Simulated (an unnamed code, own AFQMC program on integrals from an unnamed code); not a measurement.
# Ge₂ (triplet): AFQMC on the coupled-cluster ladder at distance Ge1–Ge2 = 1.880 Å, cc-pVDZ, part 2 of 2

unnamed code, Gaussian basis, and an in-house AFQMC program on its integrals; all values are calculated; cc-pVDZ, frozen cores. The steps go on from the part before.

## (9) CCSDT(Q) on UHF

The input, in.yaml:

```yaml
crystal:
  periodic: [false, false, false]
  atoms:
    - {symbol: Ge, position_ang: [0.000000, 0.000000, 0.000000]}
    - {symbol: Ge, position_ang: [0.000000, 0.000000, 1.880000]}
basis:
  gaussian: {orbitals: cc-pVDZ}
magnetization: {spin_polarized: true, initial_magnetization: 2}
correlation: {method: ccsdt_q, electrons: outside_noble_gas}
```

The run is started by

```console
dft run in.yaml --threads 1 --pin off --events-out ev --progress --plain --max-ram 1382MiB
```

Log, cut to the lines that bear on the results:

```text
Functional definition: HF
  name "HF"
  cite "Fock, Z. Phys. 61, 126 (1930) doi:10.1007/BF01340294"
  parent pbe
[...]
1067 factors; integrals over basis functions are off by at most 1.2e-7 eV
[...]
mean field -112941.88884470 eV, -4150.5378602807 hartree, gradient 7.9e-6 eV, S^2 2.015537; 15 other end points of the search recorded, 0 dependent functions left out
determinant -112941.88884470 eV, -4150.5378602807 hartree, with singles and doubles -112945.93353584 eV, -4150.6864999386 hartree
determinant -112941.41124767 eV, -4150.5203089139 hartree, with singles and doubles -112945.06622342 eV, -4150.6546267952 hartree
determinant -112939.24272053 eV, -4150.4406170113 hartree, with singles and doubles -112943.33757816 eV, -4150.5911002535 hartree
determinant -112939.05988189 eV, -4150.4338978153 hartree, with singles and doubles -112942.47198036 eV, -4150.5592901210 hartree
determinant -112938.97727311 eV, -4150.4308619984 hartree, with singles and doubles -112942.39787015 eV, -4150.5565666213 hartree
determinant -112938.40302294 eV, -4150.4097586939 hartree, with singles and doubles -112942.78702363 eV, -4150.5708677476 hartree
28 core orbitals not correlated: weight in the atoms' cores, before any rotation towards them, 0.997 or more for the frozen orbitals, at most 0.003 for the correlated occupied ones
reference -112941.88884470 eV, -4150.5378602807 hartree; 5, 3 occupied and 21, 23 virtual orbitals, 1067 factors
second order -3.42853306 eV of doubles, -0.00000000 eV of singles
cycle   1  -3.84093123 eV  change   -4.1e-1 eV  update   8.3e-2
[...]
cycle  15  -4.27210865 eV  change    3.3e-7 eV  update   2.9e-7
perturbative correction -0.01566545 eV, -0.0005756947 hartree
Total energy: -112946.17661880 eV, -4150.6954330726 hartree
```

Wall time 28 s (1 thread of Intel Xeon Platinum 8259CL at 2.50GHz (Skylake/Cascade Lake), shared host).

From the report: ⟨S²⟩ of the determinant 2.016 (pure triplet: 2.00); correlation -4.2878 eV; T1 0.016; largest double amplitude 0.11.

## (10) Phaseless AFQMC, CISD trial on UHF

It reads the integrals that the CCSD(T) run on this determinant wrote.

The run is started by

```console
afqmc ham --method phaseless --trial cisd --walkers 70 --populations 1 --least-time 40 --time-step 0.005 --steps-per-block 50 --equilibration-blocks 28 --max-blocks 300 --target-error 0.00034 --factor-cut 1e-05 --start spin_pure --seed 9613 --release-times 0.24,0.51,0.99,1.62,2.4 --release-step 0.03 --release-every 4 --taylor-order 6
```

Log:

```text
orbitals 26  electrons 5 3  factors 208 of 663
reference energy -4150.53785775 Eh
CCSD correlation -0.14863865 Eh in 10 cycles, weight of the determinant in the CISD state 0.8766
energy of the start -4150.686188 Eh
 block  time / (1/Eh)  mean weight  energy / Eh
     1     0.250  1.0012  -4150.684734
     2     0.500  0.9999  -4150.685569
     3     0.750  0.9999  -4150.687475
     4     1.000  0.9993  -4150.687624
     5     1.250  1.0001  -4150.688713
     6     1.500  1.0005  -4150.689928
     7     1.750  0.9996  -4150.690486
     8     2.000  1.0005  -4150.691114
     9     2.250  1.0015  -4150.690834
    10     2.500  0.9988  -4150.689673
    17     4.250  0.9985  -4150.691837
    25     6.250  0.9984  -4150.694815
    33     8.250  0.9988  -4150.691518
    41    10.250  0.9995  -4150.690552
    49    12.250  0.9998  -4150.695056
    57    14.250  0.9997  -4150.697060
    65    16.250  0.9995  -4150.695136
    73    18.250  1.0001  -4150.692218
    81    20.250  1.0012  -4150.690325
    89    22.250  0.9996  -4150.694863
    97    24.250  0.9994  -4150.692428
   105    26.250  0.9998  -4150.693232
   113    28.250  0.9995  -4150.693353
   121    30.250  0.9989  -4150.690596
   129    32.250  0.9994  -4150.692335
   137    34.250  1.0005  -4150.692720
   145    36.250  0.9999  -4150.693643
   153    38.250  1.0014  -4150.693659
   161    40.250  1.0003  -4150.692874
   169    42.250  0.9996  -4150.695752
   177    44.250  1.0004  -4150.696153
   185    46.250  0.9960  -4150.691306
   193    48.250  1.0010  -4150.691848
   201    50.250  0.9975  -4150.692859
   209    52.250  0.9983  -4150.691845
   217    54.250  0.9997  -4150.697039
   225    56.250  1.0000  -4150.697133
   233    58.250  0.9999  -4150.696620
   241    60.250  0.9999  -4150.692920
   249    62.250  0.9986  -4150.694608
   257    64.250  1.0006  -4150.698857
   265    66.250  1.0012  -4150.698624
   273    68.250  1.0003  -4150.698202
   281    70.250  0.9994  -4150.699119
   289    72.250  1.0012  -4150.696515
   297    74.250  0.9995  -4150.692587
   305    76.250  1.0003  -4150.694097
   313    78.250  0.9998  -4150.695281
   321    80.250  0.9995  -4150.694545
blocks merged  error / Eh  count
     1  0.000187  300
     2  0.000240  150
     4  0.000304  75
     8  0.000378  37
    16  0.000413  18
    32  0.000314  9
released: time / (1/Eh)  energy / Eh  error  mean overlap
  0.24  -4150.694316  0.000433  1.0030
  0.51  -4150.694756  0.000360  0.9999
  0.99  -4150.694889  0.000368  1.0018
  1.62  -4150.695645  0.000375  0.9914
  2.40  -4150.695655  0.000367  0.9927
energy -4150.694758 +/- 0.000413 Eh
```

Energy -112946.1583 ± 0.0112 eV. Caveats: constraint bias not in the error.

## (11) Phaseless AFQMC, single-determinant trial on UHF

It reads the integrals that the CCSD(T) run on this determinant wrote.

The run is started by

```console
afqmc ham --method phaseless --trial hf --walkers 140 --populations 1 --least-time 40 --time-step 0.005 --steps-per-block 20 --equilibration-blocks 112 --max-blocks 600 --target-error 0.00102 --factor-cut 1e-05 --start spin_pure --seed 3195 --taylor-order 6
```

Log:

```text
orbitals 26  electrons 5 3  factors 208 of 663
reference energy -4150.53785775 Eh
CCSD correlation -0.14863865 Eh in 10 cycles, weight of the determinant in the CISD state 0.8766
energy of the start -4150.538008 Eh
 block  time / (1/Eh)  mean weight  energy / Eh
     1     0.100  1.0003  -4150.555638
     2     0.200  1.0007  -4150.572385
     3     0.300  0.9999  -4150.587228
     4     0.400  1.0006  -4150.596618
     5     0.500  1.0004  -4150.605067
     6     0.600  1.0004  -4150.618023
     7     0.700  1.0006  -4150.631181
     8     0.800  0.9999  -4150.637844
     9     0.900  0.9996  -4150.645597
    10     1.000  1.0001  -4150.655681
    18     1.800  1.0003  -4150.679097
    35     3.500  0.9991  -4150.686186
    52     5.200  1.0003  -4150.700559
    69     6.900  0.9996  -4150.707027
    86     8.600  0.9992  -4150.723971
   103    10.300  1.0000  -4150.693229
   120    12.000  1.0008  -4150.665597
   137    13.700  1.0009  -4150.689367
   154    15.400  0.9988  -4150.681022
   171    17.100  0.9998  -4150.705703
   188    18.800  0.9995  -4150.683882
   205    20.500  1.0002  -4150.681525
   222    22.200  1.0006  -4150.713812
   239    23.900  1.0012  -4150.704212
   256    25.600  1.0009  -4150.703862
   273    27.300  0.9992  -4150.703970
   290    29.000  1.0004  -4150.683961
   307    30.700  0.9999  -4150.691141
   324    32.400  1.0004  -4150.709517
   341    34.100  0.9999  -4150.693727
   358    35.800  1.0005  -4150.668246
   375    37.500  1.0007  -4150.702839
   392    39.200  1.0001  -4150.696923
   409    40.900  0.9999  -4150.683422
   426    42.600  0.9993  -4150.680899
   443    44.300  1.0004  -4150.693136
   460    46.000  0.9991  -4150.690996
   477    47.700  1.0003  -4150.668898
   494    49.400  0.9992  -4150.677886
   511    51.100  0.9997  -4150.671022
   528    52.800  0.9999  -4150.681864
   545    54.500  1.0005  -4150.686059
   562    56.200  0.9979  -4150.700163
   579    57.900  0.9987  -4150.698891
   596    59.600  0.9998  -4150.699736
   613    61.300  0.9999  -4150.688904
   630    63.000  1.0008  -4150.712102
   647    64.700  0.9997  -4150.700575
   664    66.400  1.0005  -4150.691763
   681    68.100  0.9998  -4150.695423
   698    69.800  1.0009  -4150.705610
blocks merged  error / Eh  count
     1  0.000519  600
     2  0.000713  300
     4  0.000951  150
     8  0.001256  75
    16  0.001624  37
    32  0.001893  18
    64  0.002599  9
energy -4150.692136 +/- 0.001893 Eh
```

Energy -112946.0869 ± 0.0515 eV. Caveats: constraint bias not in the error; error above the target. The error still grows with block length (0.0442 to 0.0707 eV), so the bar may be too small.

## (12) Free-projection AFQMC, CISD trial on UHF

It reads the integrals that the CCSD(T) run on this determinant wrote.

The run is started by

```console
afqmc ham --method free --trial cisd --walkers 70 --time-step 0.03 --max-blocks 80 --target-error 0.00034 --factor-cut 1e-05 --seed 8341 --times 0,0.3,0.6,1.2,1.8,2.4,3.6,4.8,6 --taylor-order 8
```

Log:

```text
orbitals 26  electrons 5 3  factors 208 of 663
reference energy -4150.53785775 Eh
CCSD correlation -0.14863865 Eh in 10 cycles, weight of the determinant in the CISD state 0.8766
repeat  energy at the last time / Eh  error
    10  -4150.697141  0.001198
    20  -4150.695851  0.000789
    30  -4150.696035  0.000626
    40  -4150.696164  0.000576
    50  -4150.695928  0.000524
    60  -4150.695615  0.000455
    70  -4150.695753  0.000445
    80  -4150.695990  0.000463
time / (1/Eh)  energy / Eh  error  mean overlap
  0.00  -4150.686516  0.000079  1.1413
  0.30  -4150.690092  0.000150  1.1429
  0.60  -4150.691847  0.000175  1.1489
  1.20  -4150.693747  0.000204  1.1511
  1.80  -4150.694535  0.000193  1.1608
  2.40  -4150.694634  0.000232  1.1655
  3.60  -4150.695377  0.000255  1.1756
  4.80  -4150.695802  0.000294  1.1723
  6.00  -4150.695990  0.000463  1.1681
energy -4150.695990 +/- 0.000463 Eh
```

Energy -112946.1918 ± 0.0126 eV. Caveats: remainder of the start not in the error.

## (13) All levels side by side

On the UHF determinant, counted from CCSDT(Q) (a yardstick, not exact):

```csv
level,energy (eV),from CCSDT(Q) (meV),statistical error (meV)
HF,-112941.8888,+4287.8,
MP2,-112945.3173,+859.3,
CCSD,-112945.9334,+243.2,
CCSD(T),-112946.1313,+45.3,
CCSDT(Q),-112946.1766,0.0,
"Phaseless AFQMC, CISD trial, step 0.005, 70 walkers",-112946.1583,+18.4,11.2
"Phaseless AFQMC, single-determinant trial, step 0.005, 140 walkers",-112946.0869,+89.7,51.5
"Free-projection AFQMC, CISD trial, step 0.03, 70 walkers",-112946.1918,-15.2,12.6
```

The functionals' totals stand on their own zeros and serve differences with other points: PBE -113013.802 eV; r2SCAN -113030.234 eV; PBE0 -113016.589 eV; B3LYP -113033.292 eV; wB97M-V -113024.653 eV; B2PLYP -113008.070 eV.

## (14) Summary of results

The summary covers parts 1 to 2.

```
                                                      quantity             value
                                  CCSD(T) on UHF from CCSDT(Q)         +45.3 meV
              Phaseless AFQMC, CISD trial on UHF from CCSDT(Q)  +18.4 ± 11.2 meV
Phaseless AFQMC, single-determinant trial on UHF from CCSDT(Q)  +89.7 ± 51.5 meV
        Free-projection AFQMC, CISD trial on UHF from CCSDT(Q)  -15.2 ± 12.6 meV
```

What this shows: On UHF the phaseless walk with the CISD trial lies +18.4 meV from CCSDT(Q), within three error bars. Free projection has no constraint; at the last time it gives -15.2 ± 12.6 meV, and from a start that isn't spin pure other spins can mix in. Error bars are statistical and leave out the constraint, the time step and what remains of the start.
